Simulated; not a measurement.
# Sn3Ru: a trial structure relaxed

The task: take a trial cell of Sn3Ru to zero force and stress.

Computed with an electronic-structure code (DFT PBE, scalar-relativistic, plane waves, PAW, unless a step's input says otherwise).

### Step 1. The structure to begin with

The structure is cubic, space group Pm-3m (No. 221). The conventional cell has a = 4.811 Å, b = 4.811 Å, c = 4.811 Å, α = 90.00°, β = 90.00°, γ = 90.00°. Sn (site symmetry 4/mmm) has 8 Sn at 3.40 Å and 4 Ru at 3.40 Å as nearest neighbours. Ru (site symmetry m-3m) has 12 Sn at 3.40 Å as nearest neighbours.

Coordinates:

```
Sn Ru
1.0
     4.81077    0.00000    0.00000
     0.00000    4.81077    0.00000
     0.00000    0.00000    4.81077
Sn Ru
3 1
Cartesian
  2.4054 2.4054 0.0000
  2.4054 0.0000 2.4054
  0.0000 2.4054 2.4054
  0.0000 0.0000 0.0000
```

Recipe of the guess: species swapped into a database cell of Mg3Sb (Pm-3m, No. 221), with Sn on the Mg sites and Ru on the Sb sites. Lengths come from tabulated atomic sizes and are only a guess.

### Step 2. The guess as it stands, on a coarse mesh

The input, input.yaml:

```yaml
crystal:
  lattice:
    - [4.81077232, 0.0, 0.0]
    - [0.0, 4.81077232, 0.0]
    - [0.0, 0.0, 4.81077232]
  atoms:
    - { symbol: Sn, position: [0.5, 0.5, 0.0] }
    - { symbol: Sn, position: [0.5, 0.0, 0.5] }
    - { symbol: Sn, position: [0.0, 0.5, 0.5] }
    - { symbol: Ru, position: [0.0, 0.0, 0.0] }
basis:
  ecutwfc: 420
kpoints:
  mp_grid: { grid: [4, 4, 4] }
hamiltonian:
  xc: pbe
scf:
  occupations: { method: gaussian, width: 0.1 }
  lower_state_search: "off"
output:
  forces: true
  stress: true
  eigenvalues: true
```

Launch:

```console
dft run input.yaml --threads 1 --pin off --max-ram 2560MiB --backend cpu --events-out ev --progress --plain --runs-dir out
```

The program printed (excerpt; [...] marks lines left out):

```text
[...]
SCF converged after 7 iterations
Free energy (F): -23948.409881 eV
[...]
E sigma→0 (E₀):  -23948.386774 eV
Entropy (-TS):   -0.046215 eV (-11.554 meV/atom)
Fermi energy:    10.046738 eV
[...]
--- Forces (eV/Å), atoms counted from 1 ---
  atom   1  Sn     0.00000000     0.00000000     0.00000000
  atom   2  Sn     0.00000000    -0.00000000    -0.00000000
  atom   3  Sn     0.00000000     0.00000000    -0.00000000
  atom   4  Ru    -0.00000000     0.00000000    -0.00000000
[...]
--- Stress (GPa, compression-positive) ---
      -10.418840      -0.000000       0.000000
       -0.000000     -10.418840       0.000000
        0.000000       0.000000     -10.418840
  P = ⅓ Tr σ = -10.4188 GPa (-104.188 kbar)
--- Band table (eV; the first three rows and the last of 10) ---
[...]
```

Wall time 2.5 s (1 thread of Arm Neoverse V2, shared host); peak memory 0.36 GiB.

From the probe: pressure -10.4 GPa, largest force 0.00 eV/Å, gap on this mesh none (metal). A cheap, loose relaxation comes first.

### Step 3. Rough relaxation on the coarse mesh

input.yaml: that of step 2 with these lines changed.

```diff
@@ -23 +23,6 @@
   eigenvalues: true
+relax:
+  adjacent_minimum: "off"
+  f_tol: 0.04
+  max_steps: 70
+  cell: { stress_tol: 0.4 }
```

Launch:

```console
dft run input.yaml --threads 1 --pin off --max-ram 2560MiB --backend cpu --events-out ev --progress --plain --runs-dir out
```

The program printed:

```text
Warning: RAYON_NUM_THREADS=1 ignored (pool sized by the plan → 1); use --threads N
Engine: dft, aarch64-unknown-linux-gnu
Pseudopotentials: kind: paw
Pseudopotential: Sn, paw, valence charge 14, recommended cutoff 420 eV (normal), Sn.paw
Pseudopotential: Ru, paw, valence charge 16, recommended cutoff 420 eV (normal), Ru.paw
Functional definition: PBE
  parameter kappa = 0.804
  parameter beta = 0.06672455060314922
  exchange = pbe_x(kappa = kappa, mu = beta*pi^2/3)
  correlation = pbe_c(beta = beta)
Crystal: 4 atoms, lattice volume = 111.338 Å³
Basis set: ecut = 420 eV, 2109 PW (Γ), exchange–correlation on 72×72×72 points (8 copies of the dense FFT grid, shifted against one another)
Bands: 35, of which v1, the nominal top of the filled ones, is band 29 counted from 1 (28 counted from 0)
Symmetry: 48 space group operations
Space group: Pm-3m (ITA 221), of the structure as read, at distance tolerance 4.8e-5 Å
k-points: 10 of 64
Non-local potential: Sn, projectors of the file, l = 0: 2, l = 1: 2, l = 2: 2, l = 3: 2
Non-local potential: Ru, projectors of the file, l = 0: 3, l = 1: 2, l = 2: 2, l = 3: 1
PAW form: soft (Blöchl's): semilocal exchange-correlation on the pseudo side does not see the compensation charge
PAW one-centre angular grid: Sn, 590 points (default); XC on 64 Gauss nodes
PAW one-centre angular grid: Ru, 590 points (default); XC on 64 Gauss nodes
Initial density: superposition of atomic densities (neutral atoms: chi_scale 0, normalization atom), corrected by the library's trained network
Initial wavefunctions: pseudopotential atomic-orbital guess
Functional: x = pbe(κ = 0.804, μ = 0.2195149727645171), c = pbe(β = 0.06672455060314922)
SCF iter   1: F=—  HF=-23948.418539 eV  |F-HF|=—  |Δ(HF+E_count)|=         —  Δρ=9.12e-3  dr2=1.34e-1  ethr=1.77e-3  ⟨swp⟩=7.1  Hψ=1469  notcnv=0
preconditioner: auto → Kerker (q_TF=auto, 2.447 Å⁻¹)  [metal: Δε(μ)=0.009 eV  Ē_g=16.149 eV  σ=0.100 eV  W_gap=0.05  n_scr=26 (ndim 8)  ℏωp=24.9 eV  f_vac=0.000  D(μ)=9.12/eV (n_scr^D=92)]
SCF iter   2: F=—  HF=-23948.412255 eV  |F-HF|=—  |Δ(HF+E_count)|=   6.28e-3  Δρ=4.37e-3  dr2=3.28e-2  ethr=2.31e-4  ⟨swp⟩=1.0  Hψ=430  notcnv=0
SCF iter   3: F=—  HF=-23948.409967 eV  |F-HF|=—  |Δ(HF+E_count)|=   2.29e-3  Δρ=4.61e-4  dr2=8.64e-4  ethr=5.66e-5  ⟨swp⟩=1.1  Hψ=343  notcnv=0
SCF iter   4: F=—  HF=-23948.409882 eV  |F-HF|=—  |Δ(HF+E_count)|=   8.51e-5  Δρ=1.20e-4  dr2=2.23e-5  ethr=1.49e-6  ⟨swp⟩=1.8  Hψ=452  notcnv=0
SCF iter   5: F=—  HF=-23948.409882 eV  |F-HF|=—  |Δ(HF+E_count)|=   1.30e-7  Δρ=2.80e-5  dr2=1.13e-6  ethr=3.85e-8  ⟨swp⟩=2.4  Hψ=643  notcnv=0
SCF iter   6: F=—  HF=-23948.409881 eV  |F-HF|=—  |Δ(HF+E_count)|=   1.56e-7  Δρ=1.10e-5  dr2=2.37e-7  ethr=1.72e-10  ⟨swp⟩=8.4  Hψ=1716  notcnv=0
SCF iter   7: F=-23948.409881 eV  HF=-23948.409881 eV  |F-HF|=2.00e-8  |Δ(HF+E_count)|=   4.66e-8  Δρ=4.48e-6  dr2=4.09e-8  ethr=1.72e-10  ⟨swp⟩=4.9  Hψ=1143  notcnv=0
SCF 1 converged in 7 iterations: F = -23948.409881 eV  dr2 = 4.09e-8
relax step   1: F+E_penalty+E_count = -23948.40988139 eV  Δ(F+E_penalty+E_count) = +0.000e0 eV  max|allowed force component| = 5.282e-29 eV/Å  Δτ_max = 0.0000 Å  P = -10.419 GPa  Ω = 111.338 Å³  (7 SCF iters, dr2 threshold 1.00e-7 eV, accepted)
Crystal: 4 atoms, lattice volume = 95.836 Å³
Basis set: ecut = 420 eV, 1863 PW (Γ), exchange–correlation on 72×72×72 points (8 copies of the dense FFT grid, shifted against one another)
Initial density: handed on by an earlier stage of this run
Initial wavefunctions: those handed on with the density
iter 1 solved again at ethr=4.12e-4 eV; its pass at ethr=3.10e-3 eV (dr2=2.39e-1 eV) is discarded
SCF iter   1: F=—  HF=-23949.275879 eV  |F-HF|=—  |Δ(HF+E_count)|=         —  Δρ=1.24e-2  dr2=2.44e-1  ethr=4.12e-4  ⟨swp⟩=1.0  Hψ=2068  notcnv=0
preconditioner: auto → Kerker (q_TF=auto, 2.509 Å⁻¹)  [metal: Δε(μ)=0.017 eV  Ē_g=16.650 eV  σ=0.100 eV  W_gap=0.10  n_scr=26 (ndim 8)  ℏωp=26.8 eV  f_vac=0.000  D(μ)=7.64/eV (n_scr^D=80)]
SCF iter   2: F=—  HF=-23949.257977 eV  |F-HF|=—  |Δ(HF+E_count)|=   1.79e-2  Δρ=5.71e-3  dr2=5.01e-2  ethr=4.12e-4  ⟨swp⟩=1.2  Hψ=353  notcnv=0
SCF iter   3: F=—  HF=-23949.254103 eV  |F-HF|=—  |Δ(HF+E_count)|=   3.87e-3  Δρ=8.33e-4  dr2=5.78e-4  ethr=8.64e-5  ⟨swp⟩=2.0  Hψ=375  notcnv=0
SCF iter   4: F=—  HF=-23949.254168 eV  |F-HF|=—  |Δ(HF+E_count)|=   6.48e-5  Δρ=3.32e-4  dr2=1.44e-4  ethr=9.96e-7  ⟨swp⟩=2.4  Hψ=558  notcnv=0
SCF iter   5: F=—  HF=-23949.254164 eV  |F-HF|=—  |Δ(HF+E_count)|=   3.42e-6  Δρ=5.62e-5  dr2=5.22e-6  ethr=2.49e-7  ⟨swp⟩=1.9  Hψ=369  notcnv=0
SCF iter   6: F=—  HF=-23949.254163 eV  |F-HF|=—  |Δ(HF+E_count)|=   1.07e-6  Δρ=3.98e-5  dr2=2.87e-6  ethr=6.90e-10  ⟨swp⟩=7.4  Hψ=1700  notcnv=0
SCF iter   7: F=-23949.254163 eV  HF=-23949.254163 eV  |F-HF|=8.80e-8  |Δ(HF+E_count)|=   2.07e-7  Δρ=7.45e-6  dr2=1.22e-7  ethr=6.90e-10  ⟨swp⟩=3.5  Hψ=1337  notcnv=0
SCF 2 converged in 7 iterations: F = -23949.254163 eV  dr2 = 1.22e-7
relax step   2: F+E_penalty+E_count = -23949.25416272 eV  Δ(F+E_penalty+E_count) = -8.443e-1 eV  max|allowed force component| = 6.015e-30 eV/Å  Δτ_max = 0.0000 Å  P = -6.219 GPa  Ω = 95.836 Å³  energy of the carried Pulay correction = +3.108e-3 eV  (7 SCF iters, dr2 threshold 4.00e-7 eV, accepted)
Crystal: 4 atoms, lattice volume = 81.787 Å³
Basis set: ecut = 420 eV, 1575 PW (Γ), exchange–correlation on 72×72×72 points (8 copies of the dense FFT grid, shifted against one another)
iter 1 solved again at ethr=2.72e-4 eV; its pass at ethr=3.10e-3 eV (dr2=1.58e-1 eV) is discarded
SCF iter   1: F=—  HF=-23949.385738 eV  |F-HF|=—  |Δ(HF+E_count)|=         —  Δρ=1.12e-2  dr2=1.58e-1  ethr=2.72e-4  ⟨swp⟩=1.0  Hψ=2078  notcnv=0
preconditioner: auto → Kerker (q_TF=auto, 2.576 Å⁻¹)  [metal: Δε(μ)=0.060 eV  Ē_g=17.289 eV  σ=0.100 eV  W_gap=0.32  n_scr=26 (ndim 8)  ℏωp=29.0 eV  f_vac=0.000  D(μ)=2.22/eV (n_scr^D=18)]
SCF iter   2: F=—  HF=-23949.371404 eV  |F-HF|=—  |Δ(HF+E_count)|=   1.43e-2  Δρ=5.13e-3  dr2=3.00e-2  ethr=2.72e-4  ⟨swp⟩=1.2  Hψ=353  notcnv=0
SCF iter   3: F=—  HF=-23949.368779 eV  |F-HF|=—  |Δ(HF+E_count)|=   2.63e-3  Δρ=9.71e-4  dr2=5.79e-4  ethr=5.17e-5  ⟨swp⟩=2.0  Hψ=382  notcnv=0
SCF iter   4: F=—  HF=-23949.368805 eV  |F-HF|=—  |Δ(HF+E_count)|=   2.63e-5  Δρ=3.45e-4  dr2=1.23e-4  ethr=9.99e-7  ⟨swp⟩=2.6  Hψ=578  notcnv=0
SCF iter   5: F=—  HF=-23949.368788 eV  |F-HF|=—  |Δ(HF+E_count)|=   1.65e-5  Δρ=4.91e-5  dr2=3.47e-6  ethr=2.12e-7  ⟨swp⟩=2.0  Hψ=432  notcnv=0
SCF iter   6: F=—  HF=-23949.368788 eV  |F-HF|=—  |Δ(HF+E_count)|=   2.71e-7  Δρ=2.25e-5  dr2=7.64e-7  ethr=6.90e-10  ⟨swp⟩=6.3  Hψ=1476  notcnv=0
SCF iter   7: F=-23949.368788 eV  HF=-23949.368788 eV  |F-HF|=4.31e-8  |Δ(HF+E_count)|=   8.14e-8  Δρ=5.98e-6  dr2=5.38e-8  ethr=6.90e-10  ⟨swp⟩=4.1  Hψ=1095  notcnv=0
SCF 3 converged in 7 iterations: F = -23949.368788 eV  dr2 = 5.38e-8
relax step   3: F+E_penalty+E_count = -23949.36878804 eV  Δ(F+E_penalty+E_count) = -1.146e-1 eV  max|allowed force component| = 4.427e-29 eV/Å  Δτ_max = 0.0000 Å  P = +5.875 GPa  Ω = 81.787 Å³  energy of the carried Pulay correction = +6.357e-3 eV  (7 SCF iters, dr2 threshold 4.00e-7 eV, accepted)
Crystal: 4 atoms, lattice volume = 88.058 Å³
Basis set: ecut = 420 eV, 1743 PW (Γ), exchange–correlation on 72×72×72 points (8 copies of the dense FFT grid, shifted against one another)
iter 1 solved again at ethr=9.08e-5 eV; its pass at ethr=3.10e-3 eV (dr2=5.27e-2 eV) is discarded
SCF iter   1: F=—  HF=-23949.453493 eV  |F-HF|=—  |Δ(HF+E_count)|=         —  Δρ=5.98e-3  dr2=5.44e-2  ethr=9.08e-5  ⟨swp⟩=2.1  Hψ=1943  notcnv=0
preconditioner: auto → Resta (q_TF=auto, 2.545 Å⁻¹)  ε∞=3.7  [insulator: Δε(μ)=0.149 eV  Ē_g=17.015 eV  σ=0.100 eV  W_gap=0.61  n_scr=26 (ndim 8)  ℏωp=28.0 eV  f_vac=0.000  D(μ)=4.26/eV (n_scr^D=32)  ε∞_Penn≈3.7]
SCF iter   2: F=—  HF=-23949.449492 eV  |F-HF|=—  |Δ(HF+E_count)|=   4.00e-3  Δρ=2.59e-3  dr2=1.03e-2  ethr=9.08e-5  ⟨swp⟩=1.0  Hψ=350  notcnv=0
SCF iter   3: F=—  HF=-23949.448695 eV  |F-HF|=—  |Δ(HF+E_count)|=   7.97e-4  Δρ=3.59e-4  dr2=1.37e-4  ethr=1.77e-5  ⟨swp⟩=1.7  Hψ=361  notcnv=0
SCF iter   4: F=—  HF=-23949.448698 eV  |F-HF|=—  |Δ(HF+E_count)|=   2.99e-6  Δρ=4.45e-5  dr2=1.38e-6  ethr=2.36e-7  ⟨swp⟩=2.0  Hψ=398  notcnv=0
iter 5 did not close the SCF: its close was put off for the readings that it lacked (scf_convergence_deferred on its scf_iter line)
SCF iter   5: F=-23949.448698 eV  HF=-23949.448698 eV  |F-HF|=2.58e-9  |Δ(HF+E_count)|=   2.95e-7  Δρ=1.48e-5  dr2=1.22e-7  ethr=2.37e-9  ⟨swp⟩=2.0  Hψ=617  notcnv=0
SCF iter   6: F=-23949.448698 eV  HF=-23949.448698 eV  |F-HF|=3.30e-9  |Δ(HF+E_count)|=   2.28e-8  Δρ=2.49e-6  dr2=5.76e-9  ethr=2.10e-10  ⟨swp⟩=3.0  Hψ=1362  notcnv=0
SCF 4 converged in 6 iterations: F = -23949.448698 eV  dr2 = 5.76e-9
relax step   4: F+E_penalty+E_count = -23949.44869831 eV  Δ(F+E_penalty+E_count) = -7.991e-2 eV  max|allowed force component| = 6.377e-30 eV/Å  Δτ_max = 0.0000 Å  P = -1.172 GPa  Ω = 88.058 Å³  energy of the carried Pulay correction = +4.850e-3 eV  (6 SCF iters, dr2 threshold 4.00e-7 eV, accepted)
Crystal: 4 atoms, lattice volume = 86.786 Å³
iter 1 solved again at ethr=3.57e-6 eV; its pass at ethr=3.10e-3 eV (dr2=2.07e-3 eV) is discarded
SCF iter   1: F=—  HF=-23949.453876 eV  |F-HF|=—  |Δ(HF+E_count)|=         —  Δρ=1.13e-3  dr2=1.82e-3  ethr=3.57e-6  ⟨swp⟩=2.0  Hψ=1852  notcnv=0
preconditioner: auto → Resta (q_TF=auto, 2.551 Å⁻¹)  ε∞=3.7  [insulator: Δε(μ)=0.182 eV  Ē_g=17.064 eV  σ=0.100 eV  W_gap=0.63  n_scr=26 (ndim 8)  ℏωp=28.2 eV  f_vac=0.000  D(μ)=3.87/eV (n_scr^D=32)  ε∞_Penn≈3.7]
SCF iter   2: F=—  HF=-23949.453727 eV  |F-HF|=—  |Δ(HF+E_count)|=   1.49e-4  Δρ=4.83e-4  dr2=3.21e-4  ethr=3.14e-6  ⟨swp⟩=1.0  Hψ=350  notcnv=0
SCF iter   3: F=—  HF=-23949.453705 eV  |F-HF|=—  |Δ(HF+E_count)|=   2.22e-5  Δρ=6.88e-5  dr2=3.66e-6  ethr=5.53e-7  ⟨swp⟩=2.0  Hψ=375  notcnv=0
iter 4 did not close the SCF: its close was put off for the readings that it lacked (scf_convergence_deferred on its scf_iter line)
SCF iter   4: F=-23949.453705 eV  HF=-23949.453705 eV  |F-HF|=6.44e-8  |Δ(HF+E_count)|=   7.40e-8  Δρ=1.02e-5  dr2=9.06e-8  ethr=6.32e-9  ⟨swp⟩=2.3  Hψ=519  notcnv=0
iter 5 did not close the SCF: its close was put off for the readings that it lacked (scf_convergence_deferred on its scf_iter line)
SCF iter   5: F=-23949.453705 eV  HF=-23949.453705 eV  |F-HF|=1.82e-9  |Δ(HF+E_count)|=   1.04e-8  Δρ=3.54e-6  dr2=6.93e-9  ethr=1.56e-10  ⟨swp⟩=2.0  Hψ=545  notcnv=0
SCF iter   6: F=-23949.453705 eV  HF=-23949.453705 eV  |F-HF|=6.55e-11  |Δ(HF+E_count)|=   2.68e-9  Δρ=4.31e-7  dr2=1.13e-10  ethr=1.19e-11  ⟨swp⟩=2.2  Hψ=924  notcnv=0
SCF 5 converged in 6 iterations: F = -23949.453705 eV  dr2 = 1.13e-10
relax step   5: F+E_penalty+E_count = -23949.45370468 eV  Δ(F+E_penalty+E_count) = -5.006e-3 eV  max|allowed force component| = 3.971e-29 eV/Å  Δτ_max = 0.0000 Å  P = +0.004 GPa  Ω = 86.786 Å³  energy of the carried Pulay correction = +5.148e-3 eV  (6 SCF iters, dr2 threshold 4.00e-7 eV, accepted)
Basis set: ecut = 420 eV, 1743 PW (Γ), exchange–correlation on 60×60×60 points (8 copies of the dense FFT grid, shifted against one another)
Initial wavefunctions: pseudopotential atomic-orbital guess (no wavefunctions were taken with the density)
iter 1 solved again at ethr=1.52e-7 eV; its pass at ethr=3.10e-3 eV (dr2=8.79e-5 eV) is discarded
SCF iter   1: F=—  HF=-23949.448310 eV  |F-HF|=—  |Δ(HF+E_count)|=         —  Δρ=3.84e-4  dr2=1.93e-5  ethr=1.52e-7  ⟨swp⟩=3.0  Hψ=2326  notcnv=0
preconditioner: auto → Resta (q_TF=auto, 2.551 Å⁻¹)  ε∞=3.7  [insulator: Δε(μ)=0.187 eV  Ē_g=17.067 eV  σ=0.100 eV  W_gap=0.65  n_scr=26 (ndim 8)  ℏωp=28.2 eV  f_vac=0.000  D(μ)=3.89/eV (n_scr^D=32)  ε∞_Penn≈3.7]
SCF iter   2: F=—  HF=-23949.448363 eV  |F-HF|=—  |Δ(HF+E_count)|=   5.33e-5  Δρ=1.92e-4  dr2=4.18e-6  ethr=3.33e-8  ⟨swp⟩=2.0  Hψ=631  notcnv=0
SCF iter   3: F=—  HF=-23949.448370 eV  |F-HF|=—  |Δ(HF+E_count)|=   6.57e-6  Δρ=2.69e-5  dr2=9.87e-8  ethr=7.21e-9  ⟨swp⟩=2.0  Hψ=639  notcnv=0
SCF iter   4: F=—  HF=-23949.448370 eV  |F-HF|=—  |Δ(HF+E_count)|=   1.83e-7  Δρ=2.76e-6  dr2=4.95e-9  ethr=1.70e-10  ⟨swp⟩=2.0  Hψ=640  notcnv=0
iter 5 did not close the SCF: its close was put off for the readings that it lacked (scf_convergence_deferred on its scf_iter line)
SCF iter   5: F=-23949.448370 eV  HF=-23949.448370 eV  |F-HF|=4.37e-11  |Δ(HF+E_count)|=  1.42e-10  Δρ=6.78e-7  dr2=2.51e-10  ethr=8.54e-12  ⟨swp⟩=2.0  Hψ=621  notcnv=0
SCF iter   6: F=-23949.448370 eV  HF=-23949.448370 eV  |F-HF|=2.18e-11  |Δ(HF+E_count)|=  2.91e-11  Δρ=2.95e-7  dr2=5.10e-11  ethr=1.00e-12  ⟨swp⟩=2.3  Hψ=1050  notcnv=0
SCF 6 converged in 6 iterations: F = -23949.448370 eV  dr2 = 5.10e-11
relax step   6: F+E_penalty+E_count = -23949.44836988 eV  Δ(F+E_penalty+E_count) = +5.335e-3 eV  max|allowed force component| = 5.285e-29 eV/Å  Δτ_max = 0.0000 Å  P = -0.007 GPa  Ω = 86.786 Å³  stress off target by 7.21e-3 GPa  SCF on the basis re-selected at this cell (its energy is not comparable with the rows above)  (6 SCF iters)
basis re-selected at this cell: Δ(F+E_penalty+E_count) = +5.335e-3 eV, ΔP = -0.011 GPa vs the last step (what re-selecting the basis moved, of the pressure what is left beyond the Pulay correction that the steps carried, after the strain that the cell walked since its last selection, with what the two solves' SCF thresholds leave and, on support functions, any second-order correction that the steps lacked; it is no measure of the basis error at this ecutwfc). The dense FFT grid was sized anew with the basis: this SCF ran on 30×30×30 points, the steps before it on 36×36×36, so part of this shift can come from that change (see relax.cell in the input reference). This SCF's stress stands 7.21e-3 GPa from its target on what of the cell is left free (relax.cell.stress_tol is 4.00e-1 GPa) and its largest allowed force component is 5.29e-29 eV/Å (relax.f_tol is 4.00e-2 eV/Å): within both
SCF converged after 6 iterations
Free energy (F): -23949.448370 eV
Harris-Foulkes:  -23949.448370 eV  (|F-HF|=2.18e-11)
Internal energy: -23949.428907 eV  (E = F + TS)
E sigma→0 (E₀):  -23949.438638 eV
Entropy (-TS):   -0.019463 eV (-4.866 meV/atom)
Fermi energy:    14.166197 eV
--- Per-component energies (eV) ---
  E_band       = -295.393503
  E_kinetic    = 1077.824337
  E_local      = -3767.210620  (includes V_loc(G=0)·N_el)
  E_nonlocal   = 251.095717
  E_hartree    = 1981.099433
  E_xc         = -1337.619398
  E_vxc        = -526.628951  (∫ρ·V_xc dr)
  E_paw        = -15873.239521  (= ΣΔE_a)
  E_vpaw       = -1292.672441  (= ΣTr[D̂ρ^β])
  E_aug_tail   = -0.000194  (compensation charges beyond the density's cutoff)
  E_ewald      = -6281.378661
  E_smearing   = -0.019463  (= −TS)
  E_closure    = 0.000000  (closes the sum)
  Σ components = -23949.448370   (vs F -23949.448370, Δ=0.00e0)
--- Forces (eV/Å), atoms counted from 1 ---
  atom   1  Sn    -0.00000000    -0.00000000     0.00000000
  atom   2  Sn     0.00000000    -0.00000000     0.00000000
  atom   3  Sn     0.00000000     0.00000000     0.00000000
  atom   4  Ru     0.00000000     0.00000000     0.00000000
  max |Σ_I F_I| component: 2.42e-29 eV/Å
--- Stress (GPa, compression-positive) ---
       -0.007208      -0.000000      -0.000000
       -0.000000      -0.007208      -0.000000
       -0.000000      -0.000000      -0.007208
  P = ⅓ Tr σ = -0.0072 GPa (-0.072 kbar)
--- Band table (eV; the first three rows and the last of 10) ---
  k-point 0: bands = ["-57.5433", "-27.5846", "-27.5846", "-27.5846", "-7.7177", "-7.7177", "-7.7177", "-7.7102", "-7.5134", "-7.5134", "-7.4076", "-7.4076", "-7.3917", "-7.3917", "-7.3917", "-7.2731", "-7.2731", "-7.2731", "-7.2536", "2.3927", "9.3213", "9.3213", "10.7249", "10.7249", "10.7249", "13.0933", "13.0933", "13.0933", "14.2375", "14.2375", "14.9281", "17.0968", "17.0968", "17.0968", "19.2511"]
  k-point 1: bands = ["-57.5432", "-27.5855", "-27.5846", "-27.5846", "-7.7108", "-7.6697", "-7.6575", "-7.6575", "-7.5080", "-7.4790", "-7.4407", "-7.4068", "-7.3985", "-7.3940", "-7.3940", "-7.3388", "-7.3388", "-7.2836", "-7.2730", "2.8778", "7.0083", "9.7084", "10.8609", "10.8609", "12.1818", "12.9583", "13.1054", "13.2361", "13.2361", "14.4654", "16.4750", "16.4750", "17.0223", "17.2566", "17.4665"]
  k-point 2: bands = ["-57.5432", "-27.5865", "-27.5846", "-27.5846", "-7.7037", "-7.6090", "-7.5166", "-7.5166", "-7.4983", "-7.4981", "-7.4975", "-7.4975", "-7.4247", "-7.4077", "-7.4057", "-7.3839", "-7.3839", "-7.3316", "-7.2730", "3.9028", "5.0814", "10.5026", "10.9527", "10.9527", "11.5382", "13.1177", "13.1969", "13.9810", "13.9810", "14.8761", "14.8761", "14.9291", "15.1122", "17.6338", "20.1411"]
  k-point 9: bands = ["-57.5432", "-27.5859", "-27.5859", "-27.5859", "-7.6271", "-7.6271", "-7.6271", "-7.5631", "-7.5631", "-7.5631", "-7.5269", "-7.4361", "-7.4361", "-7.4361", "-7.3507", "-7.3507", "-7.2765", "-7.2765", "-7.2765", "6.9445", "6.9445", "6.9445", "8.3069", "10.0333", "10.0333", "10.0333", "13.5339", "13.5339", "13.9834", "14.2390", "14.2390", "14.2390", "21.5267", "21.5267", "22.0290"]
--- Relaxed structure (5 steps of the walk, 5 accepted, 1 SCFs on fresh bases) ---
  F+E_penalty+E_count = -23949.44836988 eV   max|allowed force component| = 5.285e-29 eV/Å   (the final SCF, on the basis selected at the relaxed cell)
  cell:  # Å, volume = 86.7863 Å³
    - [4.427415826675232, -4.17284821283901e-34, 5.200010849845537e-33]
    - [6.098778157226247e-34, 4.427415826675233, 0.0]
    - [6.483964146103694e-33, 0.0, 4.427415826675233]
  atoms:
    - { symbol: Sn, position: [0.5, 0.4999999999999999, 1.0425441550540453e-37] }
    - { symbol: Sn, position: [0.5, 3.909540581914791e-37, 0.4999999999999999] }
    - { symbol: Sn, position: [-2.032961101980731e-36, 0.4999999999999999, 0.4999999999999999] }
    - { symbol: Ru, position: [1.9287066868053584e-36, -1.7983886674607642e-36, -9.382897395455464e-37] }
```

It took 15 s on 1 thread of Arm Neoverse V2, shared host; peak memory 0.38 GiB.

The steps of the relaxation:

| step | E - E(step 1) (eV/cell) | largest force component (eV/Å) | pressure (GPa) | volume (Å³) |
| --- | --- | --- | --- | --- |
| 1 | 0.0000 | 0.0000 | -10.42 | 111.34 |
| 2 | -0.8443 | 0.0000 | -6.22 | 95.84 |
| 3 | -0.9589 | 0.0000 | 5.87 | 81.79 |
| 4 | -1.0388 | 0.0000 | -1.17 | 88.06 |
| 5 | -1.0438 | 0.0000 | 0.00 | 86.79 |
| 6 | -1.0385 | 0.0000 | -0.01 | 86.79 |

Step 1 is the start. Step 6 repeats the geometry before it on a plane-wave basis chosen anew for that cell, so its energy need not be comparable with the rows above.

|  | before | after | change |
| --- | --- | --- | --- |
| a (Å) | 4.811 | 4.427 | -8.0 % |
| b (Å) | 4.811 | 4.427 | -8.0 % |
| c (Å) | 4.811 | 4.427 | -8.0 % |
| volume (Å³/atom) | 27.83 | 21.70 | -22.1 % |
| shortest distance (Å) | 3.402 | 3.131 | -8.0 % |
| space group (0.01 Å) | Pm-3m | Pm-3m | same |

Forces and stress were held to the start's 48 operations: a distortion of lower symmetry was not tested.

(Continued in part 2 of 2.)
